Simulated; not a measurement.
# SnH2 (triplet): correlated methods under varied settings at distance Sn1–H2 = 5.791 Å

What do other methods and options give for SnH2 (triplet) at this geometry, and how long do they take?

The runs use an electronic-structure code, Gaussian basis; the settings change from run to run.

19 further runs of the same task are left out: 16 that didn't finish, 3 set aside as unsound or not needed.

## Step 1: What is computed

The geometry derives from a PBE0/def2-TZVP stationary point (not a proven minimum). One bond is set to the value named and the two fragments are kept rigid. No spin-orbit coupling is included. Elements past krypton take def2 core potentials.

3 atoms, charge 0, spin multiplicity 3.

Atoms are counted from 1 here; the program's logs count them from 0.

Bond lengths: Sn1–H3 1.715 Å.

## Step 2: CASSCF(4,3)/def2-SVP

in.yaml

```yaml
crystal:
  periodic: [false, false, false]
  atoms:
    - {symbol: Sn, position_ang: [0.000000, -0.031492, 0.029421]}
    - {symbol: H, position_ang: [0.000000, 2.878623, -4.977265]}
    - {symbol: H, position_ang: [0.000000, 0.830352, 1.512174]}
basis:
  gaussian: {orbitals: def2-SVP}
magnetization: {spin_polarized: false, initial_magnetization: 2}
correlation: {active_space: {window: {electrons: 4, orbitals: 3}}}
output: {forces: true}
```

Command:

```sh
> dft run in.yaml --threads 1 --pin off --events-out ev --progress --plain --max-ram 2393MiB
```

The program printed:

```text
Functional definition: HF
  name "HF"
  cite "Fock, Z. Phys. 61, 126 (1930) doi:10.1007/BF01340294"
  parent pbe
  exchange = exact_x
  correlation = 0
444 factors; integrals over basis functions are off by at most 5.1e-4 eV
mean field evaluation 1: about -5833.4357 eV, gradient 6.8e0 eV
mean field evaluation 2: about -5833.4484 eV, gradient 6.9e0 eV
mean field evaluation 4: about -5833.9085 eV, gradient 9.1e-1 eV
mean field evaluation 8: about -5833.9185 eV, gradient 1.0e-1 eV
mean field evaluation 16: about -5833.9183 eV, gradient 1.4e-1 eV
mean field evaluation 32: about -5833.9185 eV, gradient 2.5e-2 eV
mean field evaluation 64: about -5833.9192 eV, gradient 1.4e-1 eV
mean field -5833.91864305 eV, -214.3925557601 hartree, gradient 1.8e-6 eV, S^2 2.000000; 6 other end points of the search recorded, 0 dependent functions left out
reference -5833.91864305 eV, -214.3925557601 hartree; 13, 11 occupied and 23, 25 virtual orbitals, 444 factors
state -5833.91864305 eV, -214.3925557601 hartree
the calculation of the forces begins
Total energy: -5833.91864305 eV, -214.3925557601 hartree
Atom 0 at     0.000000    -0.031492     0.029421 Å, force     0.000000    -0.384375    -0.661485 eV/Å
Atom 1 at     0.000000     2.878623    -4.977265 Å, force     0.000000    -0.000068     0.000136 eV/Å
Atom 2 at     0.000000     0.830352     1.512174 Å, force    -0.000000     0.384443     0.661349 eV/Å
Dipole moment:    -0.000000    -0.008431    -0.014916 e Å
```

Wall time 2.9 s (1 thread of Intel Xeon Platinum 8259CL at 2.50GHz, shared host).

From the report: 9 determinants; active occupations 2.00, 1.00, 1.00. With so small a space the active step adds no correlation: the energy is the mean field's.

## Step 3: MP2 on UHF/def2-SVP

in.yaml

```yaml
crystal:
  periodic: [false, false, false]
  atoms:
    - {symbol: Sn, position_ang: [0.000000, -0.031492, 0.029421]}
    - {symbol: H, position_ang: [0.000000, 2.878623, -4.977265]}
    - {symbol: H, position_ang: [0.000000, 0.830352, 1.512174]}
basis:
  gaussian: {orbitals: def2-SVP}
magnetization: {spin_polarized: true, initial_magnetization: 2}
correlation: {method: mp2, electrons: valence}
accuracy: high
```

Same command.

The program printed:

```text
Functional definition: HF
  name "HF"
  cite "Fock, Z. Phys. 61, 126 (1930) doi:10.1007/BF01340294"
  parent pbe
  exchange = exact_x
  correlation = 0
756 factors; integrals over basis functions are off by at most 3.1e-9 eV
mean field evaluation 1: about -5833.5474 eV, gradient 5.6e0 eV
mean field evaluation 2: about -5833.5667 eV, gradient 5.6e0 eV
mean field evaluation 4: about -5834.0018 eV, gradient 4.8e-1 eV
mean field evaluation 8: about -5834.0048 eV, gradient 1.5e-3 eV
mean field evaluation 16: about -5833.6223 eV, gradient 4.8e0 eV
mean field evaluation 32: about -5834.0046 eV, gradient 3.9e-3 eV
mean field evaluation 64: about -5834.0048 eV, gradient 7.9e-3 eV
mean field evaluation 96: about -5834.0046 eV, gradient 2.0e-7 eV
mean field -5834.00483002 eV, -214.3957230728 hartree, gradient 3.0e-8 eV, S^2 2.011229; 8 other end points of the search recorded, 0 dependent functions left out
4 core orbitals not correlated: weight in the atoms' cores, before any rotation towards them, 1.000 or more for the frozen orbitals, at most 0.000 for the correlated occupied ones
reference -5834.00483002 eV, -214.3957230728 hartree; 9, 7 occupied and 23, 25 virtual orbitals, 756 factors
second order -2.09894682 eV of doubles, -0.00000000 eV of singles
Total energy: -5836.10377684 eV, -214.4728579456 hartree
```

Run time: 2.7 s. Hardware: 1 thread of Intel Xeon Platinum 8259CL at 2.50GHz, shared host.

From the report: ⟨S²⟩ of the determinant 2.011 (pure triplet: 2.00).

## Step 4: CASSCF(4,5)/def2-SVP

Edit in.yaml of step 3 so:

```diff
@@ -8,4 +8,3 @@
   gaussian: {orbitals: def2-SVP}
-magnetization: {spin_polarized: true, initial_magnetization: 2}
-correlation: {method: mp2, electrons: valence}
-accuracy: high
+magnetization: {spin_polarized: false, initial_magnetization: 2}
+correlation: {active_space: {window: {electrons: 4, orbitals: 5}, states: [{multiplicity: 3, weights: [1, 1, 1, 1]}, {multiplicity: 5, weights: [1]}], root: 3}}
```

Same command.

The program printed:

```text
Functional definition: HF
  name "HF"
  cite "Fock, Z. Phys. 61, 126 (1930) doi:10.1007/BF01340294"
  parent pbe
  exchange = exact_x
  correlation = 0
722 factors; integrals over basis functions are off by at most 1.5e-7 eV
mean field evaluation 1: about -5833.4352 eV, gradient 6.8e0 eV
mean field evaluation 2: about -5833.4482 eV, gradient 6.9e0 eV
mean field evaluation 4: about -5833.9086 eV, gradient 9.2e-1 eV
mean field evaluation 8: about -5833.9185 eV, gradient 1.0e-1 eV
mean field evaluation 16: about -5833.9196 eV, gradient 1.4e-1 eV
mean field evaluation 32: about -5833.9184 eV, gradient 6.4e-4 eV
mean field evaluation 64: about -5833.9187 eV, gradient 9.3e-4 eV
mean field -5833.91867621 eV, -214.3925569787 hartree, gradient 4.1e-6 eV, S^2 2.000000; 6 other end points of the search recorded, 0 dependent functions left out
reference -5833.91867621 eV, -214.3925569787 hartree; 13, 11 occupied and 23, 25 virtual orbitals, 722 factors
state -5834.24051131 eV, -214.4043842004 hartree
state -5834.18761682 eV, -214.4024403638 hartree
state -5832.66580809 eV, -214.3465149244 hartree
state -5830.70243387 eV, -214.2743622527 hartree
state -5832.66527348 eV, -214.3464952779 hartree
Total energy: -5830.70243387 eV, -214.2743622527 hartree
```

It took 7.5 s on 1 thread of Intel Xeon Platinum 8259CL at 2.50GHz, shared host.

From the report: 100 determinants; active occupations (of the averaged states) 1.38, 1.00, 0.83, 0.78, 0.01.

## Step 5: CCSD on UHF/def2-SVP

in.yaml

```yaml
crystal:
  periodic: [false, false, false]
  atoms:
    - {symbol: Sn, position_ang: [0.000000, -0.031492, 0.029421]}
    - {symbol: H, position_ang: [0.000000, 2.878623, -4.977265]}
    - {symbol: H, position_ang: [0.000000, 0.830352, 1.512174]}
basis:
  gaussian: {orbitals: def2-SVP}
magnetization: {spin_polarized: true, initial_magnetization: 2}
correlation: {method: ccsd, electrons: outside_noble_gas}
```

Launched as before.

The program printed:

```text
Functional definition: HF
  name "HF"
  cite "Fock, Z. Phys. 61, 126 (1930) doi:10.1007/BF01340294"
  parent pbe
  exchange = exact_x
  correlation = 0
444 factors; integrals over basis functions are off by at most 5.1e-4 eV
mean field evaluation 1: about -5833.5542 eV, gradient 5.6e0 eV
mean field evaluation 2: about -5833.5672 eV, gradient 5.6e0 eV
mean field evaluation 4: about -5834.0017 eV, gradient 4.8e-1 eV
mean field evaluation 8: about -5834.0048 eV, gradient 1.6e-3 eV
mean field evaluation 16: about -5834.0045 eV, gradient 8.7e-2 eV
mean field evaluation 32: about -5834.0048 eV, gradient 5.1e-6 eV
mean field evaluation 64: about -5834.0048 eV, gradient 9.1e-4 eV
mean field evaluation 96: about -5833.0619 eV, gradient 4.3e0 eV
mean field evaluation 128: about -5834.0045 eV, gradient 7.5e-3 eV
mean field evaluation 160: about -5831.7503 eV, gradient 5.2e-4 eV
mean field evaluation 192: about -5830.6406 eV, gradient 3.3e-1 eV
mean field evaluation 224: about -5832.7632 eV, gradient 7.4e-1 eV
mean field evaluation 256: about -5831.7503 eV, gradient 2.8e-2 eV
mean field evaluation 288: about -5830.6397 eV, gradient 2.3e-3 eV
mean field evaluation 320: about -5834.0048 eV, gradient 1.9e-3 eV
mean field evaluation 352: about -5831.7676 eV, gradient 1.3e0 eV
mean field evaluation 384: about -5830.6394 eV, gradient 2.2e-3 eV
mean field -5834.00479678 eV, -214.3957218511 hartree, gradient 8.3e-6 eV, S^2 2.011229; 15 other end points of the search recorded, 0 dependent functions left out
determinant -5834.00479678 eV, -214.3957218511 hartree, with singles and doubles -5835.98892604 eV, -214.4686372566 hartree
determinant -5834.00455031 eV, -214.3957127937 hartree, with singles and doubles -5835.98869024 eV, -214.4686285910 hartree
determinant -5832.79239597 eV, -214.3511669431 hartree, with singles and doubles -5834.32949261 eV, -214.4076542027 hartree
determinant -5831.80635107 eV, -214.3149304614 hartree, with singles and doubles -5833.56486865 eV, -214.3795547905 hartree
determinant -5831.75082841 eV, -214.3128900415 hartree, with singles and doubles -5833.65597196 eV, -214.3829027754 hartree
determinant -5831.75030660 eV, -214.3128708652 hartree, with singles and doubles -5833.65552995 eV, -214.3828865321 hartree
determinant -5830.63969720 eV, -214.2720567227 hartree, with singles and doubles -5832.68737194 eV, -214.3473073812 hartree
determinant -5830.63944263 eV, -214.2720473673 hartree, with singles and doubles -5832.68715426 eV, -214.3472993817 hartree
determinant -5834.00479678 eV, -214.3957218511 hartree, with singles and doubles -5835.98661287 eV, -214.4685522491 hartree
determinant -5834.00455031 eV, -214.3957127937 hartree, with singles and doubles -5835.98638706 eV, -214.4685439507 hartree
9 core orbitals not correlated: weight in the atoms' cores, before any rotation towards them, 0.999 or more for the frozen orbitals, at most 0.001 for the correlated occupied ones
reference -5834.00479678 eV, -214.3957218511 hartree; 4, 2 occupied and 23, 25 virtual orbitals, 444 factors
second order -1.45539509 eV of doubles, -0.00000000 eV of singles
cycle   1  -1.98181494 eV  change    1.1e-6 eV  update   2.4e-6
Total energy: -5835.98661172 eV, -214.4685522070 hartree
```

Run time: 4.1 s. Hardware: 1 thread of Intel Xeon Platinum 8259CL at 2.50GHz, shared host.

From the report: ⟨S²⟩ of the determinant 2.011 (pure triplet: 2.00); correlation -1.9818 eV; T1 0.012; largest double amplitude 0.08.

## Step 6: NEVPT2(6,4)/def2-SVP

Edit in.yaml of step 5 so:

```diff
@@ -8,3 +8,4 @@
   gaussian: {orbitals: def2-SVP}
-magnetization: {spin_polarized: true, initial_magnetization: 2}
-correlation: {method: ccsd, electrons: outside_noble_gas}
+magnetization: {spin_polarized: false, initial_magnetization: 2}
+correlation: {method: sc_nevpt2, electrons: valence, active_space: {window: {electrons: 6, orbitals: 4}}}
+scf: {lower_state_search: full}
```

The command is unchanged.

The program printed:

```text
Functional definition: HF
  name "HF"
  cite "Fock, Z. Phys. 61, 126 (1930) doi:10.1007/BF01340294"
  parent pbe
  exchange = exact_x
  correlation = 0
444 factors; integrals over basis functions are off by at most 5.1e-4 eV
mean field evaluation 1: about -5833.4357 eV, gradient 6.8e0 eV
mean field evaluation 2: about -5833.4484 eV, gradient 6.9e0 eV
mean field evaluation 4: about -5833.9085 eV, gradient 9.1e-1 eV
mean field evaluation 8: about -5833.9185 eV, gradient 1.0e-1 eV
mean field evaluation 16: about -5833.9183 eV, gradient 1.4e-1 eV
mean field evaluation 32: about -5833.9185 eV, gradient 2.5e-2 eV
mean field evaluation 64: about -5833.9192 eV, gradient 1.4e-1 eV
mean field evaluation 96: about -5833.8634 eV, gradient 1.9e0 eV
mean field evaluation 128: about -5833.9119 eV, gradient 7.7e-1 eV
mean field -5833.91864305 eV, -214.3925557601 hartree, gradient 1.8e-6 eV, S^2 2.000000; 10 other end points of the search recorded, 0 dependent functions left out
reference -5833.91864305 eV, -214.3925557601 hartree; 13, 11 occupied and 23, 25 virtual orbitals, 444 factors
state -5833.91864305 eV, -214.3925557601 hartree
state -5833.91864305 eV, -214.3925557601 hartree; corrected -5835.87344787 eV, -214.4643935121 hartree
Total energy: -5835.87344787 eV, -214.4643935121 hartree
```

Wall time 3.2 s (1 thread of Intel Xeon Platinum 8259CL at 2.50GHz, shared host).

From the report: 6 determinants; active occupations 2.00, 2.00, 1.00, 1.00.

(Part 1 of 2 ends here.)
